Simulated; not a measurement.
# ZrCu: energies, forces and stress near the listed structure, part 2 of 2

A set of self-consistent runs on ZrCu under moves of single atoms, further strains and shifts, distortions that keep the symmetry, to map its energy surface near the listed cell.

DFT PBE, scalar-relativistic, plane waves, PAW.

## Step 6: A distortion of lower symmetry

The change: strain xx, yy, zz, yz, xz, xy = +0.5, +2.0, +2.0, +0.0, +0.0, +0.0 %.

File input.yaml:

```yaml
crystal:
  lattice:
    - [3.2678216654, 0.0, 0.0]
    - [0.0, 3.3166116292, 0.0]
    - [0.0, 0.0, 3.3166116292]
  atoms:
    - { symbol: Zr, position: [0.5, 0.5, 0.5] }
    - { symbol: Cu, position: [0.0, 0.0, 0.0] }
basis:
  ecutwfc: 420
kpoints:
  mp_grid: { grid: [12, 12, 12] }
hamiltonian:
  xc: pbe
scf:
  occupations: { method: gaussian, width: 0.1 }
output:
  forces: true
  stress: true
  eigenvalues: true
  populations: true
```

Output (excerpt; [...] marks lines left out):

```text
Warning: RAYON_NUM_THREADS=1 ignored (pool sized by the plan → 1); use --threads N
[...]
Pseudopotentials: kind: paw
Pseudopotential: Zr, paw, valence charge 12, recommended cutoff 420 eV (normal), Zr.paw
Pseudopotential: Cu, paw, valence charge 19, recommended cutoff 420 eV (normal), Cu.paw
Functional definition: PBE
[...]
Crystal: 2 atoms, lattice volume = 35.946 Å³
Basis set: ecut = 420 eV, 723 PW (Γ), exchange–correlation on 48×48×48 points (8 copies of the dense FFT grid, shifted against one another)
Bands: 20, of which v1, the nominal top of the filled ones, is band 16 counted from 1 (15 counted from 0)
Symmetry: 16 space group operations
Space group: P4/mmm (ITA 123), of the structure as read, at distance tolerance 3.3e-5 Å
k-points: 196 of 1728
[...]
SCF iter   1: F=—  HF=-10809.246807 eV  |F-HF|=—  |Δ(HF+E_count)|=         —  Δρ=2.47e-3  dr2=1.36e-3  ethr=1.77e-3  ⟨swp⟩=4.1  Hψ=14943  notcnv=0
[...]
SCF converged after 6 iterations
Free energy (F): -10809.246912 eV
[...]
E sigma→0 (E₀):  -10809.238105 eV
Entropy (-TS):   -0.017613 eV (-8.807 meV/atom)
Fermi energy:    14.517628 eV
[...]
--- Forces (eV/Å), atoms counted from 1 ---
  atom   1  Zr    -0.00000000     0.00000000     0.00000000
  atom   2  Cu     0.00000000     0.00000000     0.00000000
[...]
--- Stress (GPa, compression-positive) ---
       -2.811760       0.000000       0.000000
        0.000000      -3.106599       0.000000
        0.000000       0.000000      -3.106599
  P = ⅓ Tr σ = -3.0083 GPa (-30.083 kbar)
--- Band table (eV; the first three rows and the last of 196) ---
  k-point 0: bands = ["-98.3092", "-55.6676", "-55.6676", "-55.6649", "-34.4079", "-12.2521", "-12.2521", "-12.2147", "7.4594", "10.5874", "10.6071", "11.6053", "11.6351", "11.6351", "14.4066", "14.4644", "18.2460", "18.3251", "18.3251", "21.0739"]
[...]
--- Löwdin populations: 2 sites ---
  site symbol       q [e]
     0     Zr     12.1202
     1     Cu     18.6307
  spilling = 0.008036 (of n_electrons = 31.000000)
```

Run time: 6.8 s. Hardware: 1 thread of an Arm CPU, shared host; peak memory 0.39 GiB.

Per atom:

| atom | Löwdin electrons |
| --- | --- |
| Zr1 | 12.12 |
| Cu2 | 18.63 |

The Löwdin counts miss 0.25 of the 31 electrons, which the atomic orbitals do not span, so they are no charges.

## Step 7: A distortion that keeps the symmetry

Against the listed cell: strain xx, yy, zz, yz, xz, xy = +4.9, +4.9, +4.9, +0.0, +0.0, +0.0 %.

input.yaml, as its differences from that of step 6:

```diff
@@ -2,5 +2,5 @@
   lattice:
-    - [3.2678216654, 0.0, 0.0]
-    - [0.0, 3.3166116292, 0.0]
-    - [0.0, 0.0, 3.3166116292]
+    - [3.4128254377, 0.0, 0.0]
+    - [0.0, 3.4128254377, 0.0]
+    - [0.0, 0.0, 3.4128254377]
   atoms:
@@ -11,3 +11,3 @@
 kpoints:
-  mp_grid: { grid: [12, 12, 12] }
+  mp_grid: { grid: [14, 14, 14] }
 hamiltonian:
```

Output (excerpt; [...] marks lines left out):

```text
Warning: RAYON_NUM_THREADS=1 ignored (pool sized by the plan → 1); use --threads N
[...]
Pseudopotentials: kind: paw
Pseudopotential: Zr, paw, valence charge 12, recommended cutoff 420 eV (normal), Zr.paw
Pseudopotential: Cu, paw, valence charge 19, recommended cutoff 420 eV (normal), Cu.paw
Functional definition: PBE
[...]
Crystal: 2 atoms, lattice volume = 39.750 Å³
Basis set: ecut = 420 eV, 751 PW (Γ), exchange–correlation on 48×48×48 points (8 copies of the dense FFT grid, shifted against one another)
Bands: 20, of which v1, the nominal top of the filled ones, is band 16 counted from 1 (15 counted from 0)
Symmetry: 48 space group operations
Space group: Pm-3m (ITA 221), of the structure as read, at distance tolerance 3.4e-5 Å
k-points: 120 of 2744
[...]
SCF iter   1: F=—  HF=-10809.065418 eV  |F-HF|=—  |Δ(HF+E_count)|=         —  Δρ=2.71e-3  dr2=2.56e-3  ethr=1.77e-3  ⟨swp⟩=4.1  Hψ=9160  notcnv=0
[...]
SCF converged after 6 iterations
Free energy (F): -10809.065410 eV
[...]
E sigma→0 (E₀):  -10809.056957 eV
Entropy (-TS):   -0.016905 eV (-8.453 meV/atom)
Fermi energy:    12.836520 eV
[...]
--- Forces (eV/Å), atoms counted from 1 ---
  atom   1  Zr     0.00000000    -0.00000000    -0.00000000
  atom   2  Cu    -0.00000000     0.00000000    -0.00000000
[...]
--- Stress (GPa, compression-positive) ---
      -11.542354       0.000000       0.000000
        0.000000     -11.542354       0.000000
        0.000000       0.000000     -11.542354
  P = ⅓ Tr σ = -11.5424 GPa (-115.424 kbar)
--- Band table (eV; the first three rows and the last of 120) ---
  k-point 0: bands = ["-99.7529", "-57.1127", "-57.1127", "-57.1127", "-36.3646", "-14.2135", "-14.2135", "-14.2135", "6.1896", "9.3418", "9.3418", "10.1919", "10.1919", "10.1919", "12.7582", "12.7582", "16.1613", "16.1613", "16.1613", "19.0635"]
[...]
--- Löwdin populations: 2 sites ---
  site symbol       q [e]
     0     Zr     12.0479
     1     Cu     18.6817
  spilling = 0.008722 (of n_electrons = 31.000000)
```

It took 4.5 s on 1 thread of an Arm CPU, shared host; peak memory 0.36 GiB.

Site by site:

| atom | Löwdin electrons |
| --- | --- |
| Zr1 | 12.05 |
| Cu2 | 18.68 |

The Löwdin counts miss 0.27 of the 31 electrons, which the atomic orbitals do not span, so they are no charges.

## Step 8: A change within the space group

What differs from the listed cell: strain xx, yy, zz, yz, xz, xy = +5.0, +5.0, +5.0, +0.0, +0.0, +0.0 %.

input.yaml, as its differences from that of step 7:

```diff
@@ -2,5 +2,5 @@
   lattice:
-    - [3.4128254377, 0.0, 0.0]
-    - [0.0, 3.4128254377, 0.0]
-    - [0.0, 0.0, 3.4128254377]
+    - [3.4140614501, 0.0, 0.0]
+    - [0.0, 3.4140614501, 0.0]
+    - [0.0, 0.0, 3.4140614501]
   atoms:
@@ -20,2 +20 @@
   eigenvalues: true
-  populations: true
```

Output (excerpt; [...] marks lines left out):

```text
Warning: RAYON_NUM_THREADS=1 ignored (pool sized by the plan → 1); use --threads N
[...]
Pseudopotentials: kind: paw
Pseudopotential: Zr, paw, valence charge 12, recommended cutoff 420 eV (normal), Zr.paw
Pseudopotential: Cu, paw, valence charge 19, recommended cutoff 420 eV (normal), Cu.paw
Functional definition: PBE
[...]
Crystal: 2 atoms, lattice volume = 39.794 Å³
Basis set: ecut = 420 eV, 751 PW (Γ), exchange–correlation on 48×48×48 points (8 copies of the dense FFT grid, shifted against one another)
Bands: 20, of which v1, the nominal top of the filled ones, is band 16 counted from 1 (15 counted from 0)
Symmetry: 48 space group operations
Space group: Pm-3m (ITA 221), of the structure as read, at distance tolerance 3.4e-5 Å
k-points: 120 of 2744
[...]
SCF iter   1: F=—  HF=-10809.062294 eV  |F-HF|=—  |Δ(HF+E_count)|=         —  Δρ=2.72e-3  dr2=2.59e-3  ethr=1.77e-3  ⟨swp⟩=4.1  Hψ=9155  notcnv=0
[...]
SCF iter   6: F=-10809.062286 eV  HF=-10809.062286 eV  |F-HF|=1.80e-8  |Δ(HF+E_count)|=   8.51e-8  Δρ=1.51e-5  dr2=5.45e-8  ethr=3.23e-10  ⟨swp⟩=4.1  Hψ=7408  notcnv=0
[...]
SCF converged after 6 iterations
Free energy (F): -10809.062286 eV
[...]
E sigma→0 (E₀):  -10809.053822 eV
Entropy (-TS):   -0.016929 eV (-8.465 meV/atom)
Fermi energy:    12.819269 eV
[...]
--- Forces (eV/Å), atoms counted from 1 ---
  atom   1  Zr     0.00000000    -0.00000000     0.00000000
  atom   2  Cu    -0.00000000     0.00000000     0.00000000
[...]
--- Stress (GPa, compression-positive) ---
      -11.613435       0.000000      -0.000000
        0.000000     -11.613435       0.000000
        0.000000       0.000000     -11.613435
  P = ⅓ Tr σ = -11.6134 GPa (-116.134 kbar)
--- Band table (eV; the first three rows and the last of 120) ---
  k-point 0: bands = ["-99.7677", "-57.1276", "-57.1276", "-57.1276", "-36.3848", "-14.2339", "-14.2339", "-14.2339", "6.1767", "9.3288", "9.3288", "10.1771", "10.1771", "10.1771", "12.7409", "12.7409", "16.1393", "16.1393", "16.1393", "19.0416"]
[...]
```

It took 3.4 s on 1 thread of an Arm CPU, shared host; peak memory 0.37 GiB.

## Step 9: A single atom displaced

Against the listed cell: atom 2 (Cu) moved by 0.15 Å.

File input.yaml:

```yaml
crystal:
  lattice:
    - [3.25266425, 0.0, 0.0]
    - [0.0, 3.25266425, 0.0]
    - [0.0, 0.0, 3.25266425]
  atoms:
    - { symbol: Zr, position: [0.5, 0.5, 0.5] }
    - { symbol: Cu, position: [-0.0157993559, -0.0005257229, 0.0433214095] }
basis:
  ecutwfc: 420
kpoints:
  mp_grid: { grid: [12, 12, 12] }
hamiltonian:
  xc: pbe
scf:
  occupations: { method: gaussian, width: 0.1 }
output:
  forces: true
  stress: true
  eigenvalues: true
```

Output (excerpt; [...] marks lines left out):

```text
Warning: RAYON_NUM_THREADS=1 ignored (pool sized by the plan → 1); use --threads N
[...]
Pseudopotentials: kind: paw
Pseudopotential: Zr, paw, valence charge 12, recommended cutoff 420 eV (normal), Zr.paw
Pseudopotential: Cu, paw, valence charge 19, recommended cutoff 420 eV (normal), Cu.paw
Functional definition: PBE
[...]
Crystal: 2 atoms, lattice volume = 34.413 Å³
Basis set: ecut = 420 eV, 691 PW (Γ), exchange–correlation on 48×48×48 points (8 copies of the dense FFT grid, shifted against one another)
Bands: 20, of which v1, the nominal top of the filled ones, is band 16 counted from 1 (15 counted from 0)
Symmetry: 1 space group operations
Space group: P1 (ITA 1), of the structure as read, at distance tolerance 3.3e-5 Å
k-points: 868 of 1728 (time reversal used)
[...]
SCF iter   1: F=—  HF=-10809.214415 eV  |F-HF|=—  |Δ(HF+E_count)|=         —  Δρ=3.59e-3  dr2=2.64e-3  ethr=1.77e-3  ⟨swp⟩=4.1  Hψ=66265  notcnv=0
[...]
SCF iter   6: F=-10809.214332 eV  HF=-10809.214332 eV  |F-HF|=4.60e-9  |Δ(HF+E_count)|=   1.11e-7  Δρ=1.01e-5  dr2=1.67e-8  ethr=3.23e-10  ⟨swp⟩=4.2  Hψ=59184  notcnv=0
[...]
SCF converged after 6 iterations
Free energy (F): -10809.214332 eV
[...]
E sigma→0 (E₀):  -10809.205808 eV
Entropy (-TS):   -0.017047 eV (-8.523 meV/atom)
Fermi energy:    15.285369 eV
[...]
--- Forces (eV/Å), atoms counted from 1 ---
  atom   1  Zr    -0.18475880    -0.00621135     0.47613530
  atom   2  Cu     0.18476116     0.00621151    -0.47610978
[...]
--- Stress (GPa, compression-positive) ---
        2.836637       0.005042      -0.384255
        0.005042       2.870796      -0.012923
       -0.384255      -0.012923       2.644202
  P = ⅓ Tr σ = 2.7839 GPa (27.839 kbar)
--- Band table (eV; the first three rows and the last of 868) ---
  k-point 0: bands = ["-97.6699", "-55.0340", "-55.0321", "-55.0141", "-33.5071", "-11.3364", "-11.3351", "-11.3212", "8.0680", "11.1231", "11.1808", "12.2322", "12.2705", "12.2716", "15.1337", "15.2141", "19.2532", "19.2555", "19.2806", "22.2120"]
[...]
```

It took 39 s on 1 thread of an Arm CPU, shared host; peak memory 0.83 GiB.

## Step 10: Results

This closing draws on all 2 parts.

```
step                                  case  energy (meV/atom)  pressure (GPa)  largest force (eV/Å)  gap on the mesh (eV)
   2        a distortion of lower symmetry               +0.0            -3.0                  0.00                  0.00
   3       a change within the space group             +38.5*            13.0                  0.00                  0.00
   4            a change within a subgroup             +183.6             3.2                  1.94                  0.00
   5  a distortion that keeps the symmetry             -17.7*             0.9                  0.00                  0.00
   6        a distortion of lower symmetry              -12.1            -3.0                  0.00                  0.00
   7  a distortion that keeps the symmetry             +78.5*           -11.5                  0.00                  0.00
   8       a change within the space group             +80.1*           -11.6                  0.00                  0.00
   9               a single atom displaced               +4.1             2.8                  0.51                  0.00
```

Energies are counted from step 2, with the smearing taken to zero; a star marks another k mesh, which can shift energies by itself, so starred rows don't rank against the others. A gap of 0.00 means none on the mesh at this level.

**Reading.** Among the distorted cells of the listed formula and level the largest force, 1.94 eV/Å, comes in step 4, shared by 2 atoms. The pressure is 13.0 GPa in the smallest cell and -11.6 GPa in the largest; between them shape and moved atoms count too. The distorted cells of the listed formula and level show no gap on the mesh.
